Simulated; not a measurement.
**The scandium atom (doublet): wave-function methods side by side, def2-TZVPP**

How much of the correlation energy of the scandium atom (doublet) does each wave-function method recover here?

The runs use an electronic-structure code, Gaussian basis; def2-TZVPP, core rule «outside noble gas», up to 9 orbitals frozen.

The runs, in order: CCSD(T) on UHF; CISD; CCSDT on ROHF; CCSDT on UHF; CASSCF and MRCISD+Q, 3 electrons in 6 orbitals; CASSCF and MRCISD+Q(relaxed), 3 electrons in 6 orbitals; CASSCF and NEVPT4(SD), 3 electrons in 6 orbitals; CASSCF and NEVPT2, 3 electrons in 6 orbitals; Full CI.

## (1) The atom

A free atom, in its lowest state of this spin that the program finds.

1 atom, charge 0, spin multiplicity 2.

In the tables R marks a restricted open-shell determinant and U an unrestricted one; 'valence' is the active space of 3 electrons in 6 orbitals; energies count from the table's Hartree-Fock row.

## (2) CCSD(T) on UHF

in.yaml reads:

```yaml
crystal:
  periodic: [false, false, false]
  atoms:
    - {symbol: Sc, position_ang: [0.000000, 0.000000, 0.000000]}
basis:
  gaussian: {orbitals: def2-TZVPP}
magnetization: {spin_polarized: true, initial_magnetization: 1}
correlation: {method: ccsd_t, electrons: outside_noble_gas}
```

Run with:

```sh
> dft run in.yaml --threads 1 --pin off --events-out ev --progress --plain --max-ram 3916MiB
```

Output, cut to the lines that bear on the results:

```text
Functional definition: HF
  name "HF"
  cite "Fock, Z. Phys. 61, 126 (1930) doi:10.1007/BF01340294"
  parent pbe
[...]
430 factors; integrals over basis functions are off by at most 1.5e-4 eV
[...]
mean field -20673.17995604 eV, -759.7253505999 hartree, gradient 4.9e-6 eV, S^2 0.919431; 23 other end points of the search recorded, 0 dependent functions left out
determinant -20673.17995604 eV, -759.7253505999 hartree, with singles and doubles -20674.27614539 eV, -759.7656348152 hartree
determinant -20671.62161303 eV, -759.6680825506 hartree, with singles and doubles -20672.40719620 eV, -759.6969521995 hartree
determinant -20671.39915869 eV, -759.6599075044 hartree, with singles and doubles -20672.30710200 eV, -759.6932738053 hartree
determinant -20671.34321555 eV, -759.6578516317 hartree, with singles and doubles -20672.27604196 eV, -759.6921323702 hartree
determinant -20671.22330428 eV, -759.6534449737 hartree, with singles and doubles -20672.18221840 eV, -759.6886844177 hartree
determinant -20670.92282148 eV, -759.6424024347 hartree, with singles and doubles -20672.24047632 eV, -759.6908253569 hartree
determinant -20670.82507712 eV, -759.6388103956 hartree, with singles and doubles -20671.76141628 eV, -759.6732202253 hartree
determinant -20670.76978425 eV, -759.6367784201 hartree, with singles and doubles -20671.83044330 eV, -759.6757569212 hartree
determinant -20670.65743212 eV, -759.6326495555 hartree, with singles and doubles -20672.23278225 eV, -759.6905426052 hartree
determinant -20670.60285399 eV, -759.6306438464 hartree, with singles and doubles -20671.98352429 eV, -759.6813825439 hartree
determinant -20670.14947534 eV, -759.6139824883 hartree, with singles and doubles -20671.74274295 eV, -759.6725339928 hartree
determinant -20673.17152625 eV, -759.7250408109 hartree, with singles and doubles -20674.28745234 eV, -759.7660503381 hartree
determinant -20673.17995604 eV, -759.7253505999 hartree, with singles and doubles -20674.24155676 eV, -759.7643637069 hartree
determinant -20673.17152625 eV, -759.7250408109 hartree, with singles and doubles -20674.24387079 eV, -759.7644487459 hartree
9 core orbitals not correlated: weight in the atoms' cores, before any rotation towards them, 1.000 or more for the frozen orbitals, at most 0.000 for the correlated occupied ones
reference -20673.17152625 eV, -759.7250408109 hartree; 2, 1 occupied and 53, 54 virtual orbitals, 430 factors
second order -0.78357681 eV of doubles, -0.00000000 eV of singles
cycle   1  -1.07234414 eV  change    4.0e-7 eV  update   7.1e-6
[...]
cycle   7  -1.07234272 eV  change   -8.5e-7 eV  update   3.0e-6
perturbative correction -0.02904059 eV, -0.0010672219 hartree
Total energy: -20674.27290956 eV, -759.7655159008 hartree
```

Wall time 31 s (1 thread of Intel Xeon, shared host).

From the report: ⟨S²⟩ of the determinant 0.762 (pure doublet: 0.75); correlation -1.1014 eV; T1 0.026; largest double amplitude 0.15.

## (3) CISD

in.yaml reads:

```yaml
crystal:
  periodic: [false, false, false]
  atoms:
    - {symbol: Sc, position_ang: [0.000000, 0.000000, 0.000000]}
basis:
  gaussian: {orbitals: def2-TZVPP}
magnetization: {spin_polarized: false, initial_magnetization: 1}
correlation: {active_space: {ras: {orbitals: [1, 1, 53], electrons: 3, max_holes: 2, max_particles: 2}, fixed_orbitals: true}}
```

Same command.

Output, cut to the lines that bear on the results:

```text
Functional definition: HF
  name "HF"
  cite "Fock, Z. Phys. 61, 126 (1930) doi:10.1007/BF01340294"
  parent pbe
[...]
430 factors; integrals over basis functions are off by at most 1.5e-4 eV
[...]
mean field -20673.12664698 eV, -759.7233915280 hartree, gradient 2.3e-6 eV, S^2 0.750000; 16 other end points of the search recorded, 0 dependent functions left out
reference -20673.12664698 eV, -759.7233915280 hartree; 11, 10 occupied and 53, 54 virtual orbitals, 430 factors
state -20674.20974864 eV, -759.7631947798 hartree
Total energy: -20674.20974864 eV, -759.7631947798 hartree
```

Run time: 8 s. Hardware: 1 thread of Intel Xeon, shared host.

From the report: 1,218 determinants.

## (4) CCSDT on ROHF

in.yaml reads:

```yaml
crystal:
  periodic: [false, false, false]
  atoms:
    - {symbol: Sc, position_ang: [0.000000, 0.000000, 0.000000]}
basis:
  gaussian: {orbitals: def2-TZVPP}
magnetization: {spin_polarized: false, initial_magnetization: 1}
correlation: {method: ccsdt, electrons: outside_noble_gas}
```

Same command.

Output, cut to the lines that bear on the results:

```text
Functional definition: HF
  name "HF"
  cite "Fock, Z. Phys. 61, 126 (1930) doi:10.1007/BF01340294"
  parent pbe
[...]
675 factors; integrals over basis functions are off by at most 4.1e-8 eV
[...]
mean field -20673.12665150 eV, -759.7233916941 hartree, gradient 4.4e-7 eV, S^2 0.750000; 19 other end points of the search recorded, 0 dependent functions left out
[...]
determinant -20673.12665150 eV, -759.7233916941 hartree, with singles and doubles -20674.25853681 eV, -759.7649877119 hartree
determinant -20673.11850123 eV, -759.7230921773 hartree, with singles and doubles -20674.24914134 eV, -759.7646424349 hartree
determinant -20670.27334583 eV, -759.6185346447 hartree, with singles and doubles -20671.52735599 eV, -759.6646186682 hartree
determinant -20670.24400504 eV, -759.6174563905 hartree, with singles and doubles -20671.51499155 eV, -759.6641642835 hartree
determinant -20670.21042491 eV, -759.6162223436 hartree, with singles and doubles -20671.89012649 eV, -759.6779502381 hartree
determinant -20668.20366122 eV, -759.5424751382 hartree, with singles and doubles -20669.25761632 eV, -759.5812072738 hartree
determinant -20673.12665150 eV, -759.7233916941 hartree, with singles and doubles -20674.21086432 eV, -759.7632357802 hartree
determinant -20673.11850123 eV, -759.7230921773 hartree, with singles and doubles -20674.20497122 eV, -759.7630192130 hartree
[...]
9 core orbitals not correlated: weight in the atoms' cores, before any rotation towards them, 1.000 or more for the frozen orbitals, at most 0.000 for the correlated occupied ones
reference -20673.12665150 eV, -759.7233916941 hartree; 2, 1 occupied and 53, 54 virtual orbitals, 675 factors
second order -0.79404114 eV of doubles, -0.00342420 eV of singles
cycle   1  -0.94369807 eV  change   -1.5e-1 eV  update   6.7e-2
[...]
cycle  20  -1.13021386 eV  change   -6.6e-8 eV  update   3.5e-7
Total energy: -20674.25686536 eV, -759.7649262873 hartree
```

Run time: 44 s. Hardware: 1 thread of Intel Xeon, shared host; peak memory 0.31 GiB.

From the report: correlation -1.1302 eV; T1 0.025; largest double amplitude 0.15.

## (5) CCSDT on UHF

in.yaml reads:

```yaml
crystal:
  periodic: [false, false, false]
  atoms:
    - {symbol: Sc, position_ang: [0.000000, 0.000000, 0.000000]}
basis:
  gaussian: {orbitals: def2-TZVPP}
magnetization: {spin_polarized: true, initial_magnetization: 1}
correlation: {method: ccsdt, electrons: outside_noble_gas}
```

The command is unchanged.

Output, cut to the lines that bear on the results:

```text
Functional definition: HF
  name "HF"
  cite "Fock, Z. Phys. 61, 126 (1930) doi:10.1007/BF01340294"
  parent pbe
[...]
675 factors; integrals over basis functions are off by at most 4.1e-8 eV
[...]
mean field -20673.17996066 eV, -759.7253507695 hartree, gradient 2.9e-6 eV, S^2 0.919423; 37 other end points of the search recorded, 0 dependent functions left out
determinant -20673.17996066 eV, -759.7253507695 hartree, with singles and doubles -20674.27858964 eV, -759.7657246399 hartree
determinant -20673.17153131 eV, -759.7250409967 hartree, with singles and doubles -20674.29129725 eV, -759.7661916361 hartree
determinant -20673.16770514 eV, -759.7249003877 hartree, with singles and doubles -20674.29106034 eV, -759.7661829298 hartree
determinant -20671.99050633 eV, -759.6816391293 hartree, with singles and doubles -20672.38029592 eV, -759.6959636325 hartree
[...]
determinant -20670.14948835 eV, -759.6139829665 hartree, with singles and doubles -20671.77397159 eV, -759.6736816242 hartree
determinant -20673.17996066 eV, -759.7253507695 hartree, with singles and doubles -20674.24156257 eV, -759.7643639201 hartree
determinant -20673.17153131 eV, -759.7250409967 hartree, with singles and doubles -20674.24387401 eV, -759.7644488641 hartree
determinant -20673.16770514 eV, -759.7249003877 hartree, with singles and doubles -20674.24285283 eV, -759.7644113362 hartree
9 core orbitals not correlated: weight in the atoms' cores, before any rotation towards them, 1.000 or more for the frozen orbitals, at most 0.000 for the correlated occupied ones
reference -20673.17153131 eV, -759.7250409967 hartree; 2, 1 occupied and 53, 54 virtual orbitals, 675 factors
second order -0.78358429 eV of doubles, -0.00000000 eV of singles
cycle   1  -0.93007936 eV  change   -1.5e-1 eV  update   6.7e-2
[...]
cycle  23  -1.11655192 eV  change   -1.7e-8 eV  update   2.3e-7
Total energy: -20674.28808323 eV, -759.7660735228 hartree
```

Wall time 77 s (1 thread of Intel Xeon, shared host); peak memory 0.31 GiB.

From the report: ⟨S²⟩ of the determinant 0.762 (pure doublet: 0.75); correlation -1.1166 eV; T1 0.026; largest double amplitude 0.15.

## (6) CASSCF and MRCISD+Q, 3 electrons in 6 orbitals

in.yaml reads:

```yaml
crystal:
  periodic: [false, false, false]
  atoms:
    - {symbol: Sc, position_ang: [0.000000, 0.000000, 0.000000]}
basis:
  gaussian: {orbitals: def2-TZVPP}
magnetization: {spin_polarized: false, initial_magnetization: 1}
correlation: {method: fic_mrcisd_q, electrons: outside_noble_gas, active_space: {window: {electrons: 3, orbitals: 6}, shells: [{species: Sc, l: s, shell: 4}, {species: Sc, l: d, shell: 3}]}}
```

Same command.

Output, cut to the lines that bear on the results:

```text
Functional definition: HF
  name "HF"
  cite "Fock, Z. Phys. 61, 126 (1930) doi:10.1007/BF01340294"
  parent pbe
[...]
675 factors; integrals over basis functions are off by at most 4.1e-8 eV
[...]
mean field -20673.12665150 eV, -759.7233916941 hartree, gradient 4.4e-7 eV, S^2 0.750000; 18 other end points of the search recorded, 0 dependent functions left out
reference -20673.12665150 eV, -759.7233916941 hartree; 11, 10 occupied and 53, 54 virtual orbitals, 675 factors
state -20673.32168393 eV, -759.7305590038 hartree
contracted CI cycle   1: correlation 0.00000000 eV, 0.0000000000 hartree, residual 4.20e0 eV
contracted CI cycle   2: correlation -0.72794294 eV, -0.0267514096 hartree, residual 1.73e0 eV
contracted CI cycle   3: correlation -0.85459848 eV, -0.0314059147 hartree, residual 7.05e-1 eV
contracted CI cycle   4: correlation -0.87268077 eV, -0.0320704269 hartree, residual 2.22e-1 eV
contracted CI cycle   5: correlation -0.87463431 eV, -0.0321422181 hartree, residual 1.03e-1 eV
contracted CI cycle   6: correlation -0.87503791 eV, -0.0321570500 hartree, residual 4.54e-2 eV
contracted CI cycle   7: correlation -0.87511109 eV, -0.0321597394 hartree, residual 2.05e-2 eV
contracted CI cycle   8: correlation -0.87512527 eV, -0.0321602605 hartree, residual 8.74e-3 eV
contracted CI cycle   9: correlation -0.87512727 eV, -0.0321603341 hartree, residual 2.97e-3 eV
contracted CI cycle  10: correlation -0.87512757 eV, -0.0321603452 hartree, residual 1.43e-3 eV
contracted CI cycle  11: correlation -0.87512766 eV, -0.0321603483 hartree, residual 8.03e-4 eV
state -20673.32168393 eV, -759.7305590038 hartree; corrected -20674.27022882 eV, -759.7654173855 hartree
Total energy: -20674.27022882 eV, -759.7654173855 hartree
Checks for a lower state left out: starts, orbital_swaps
```

It took 13 s on 1 thread of Intel Xeon, shared host.

From the report: 21 determinants; active occupations 1.96, 1.00, 0.01, 0.01, 0.01, 0.01.

(Part 1 of 2 ends here.)
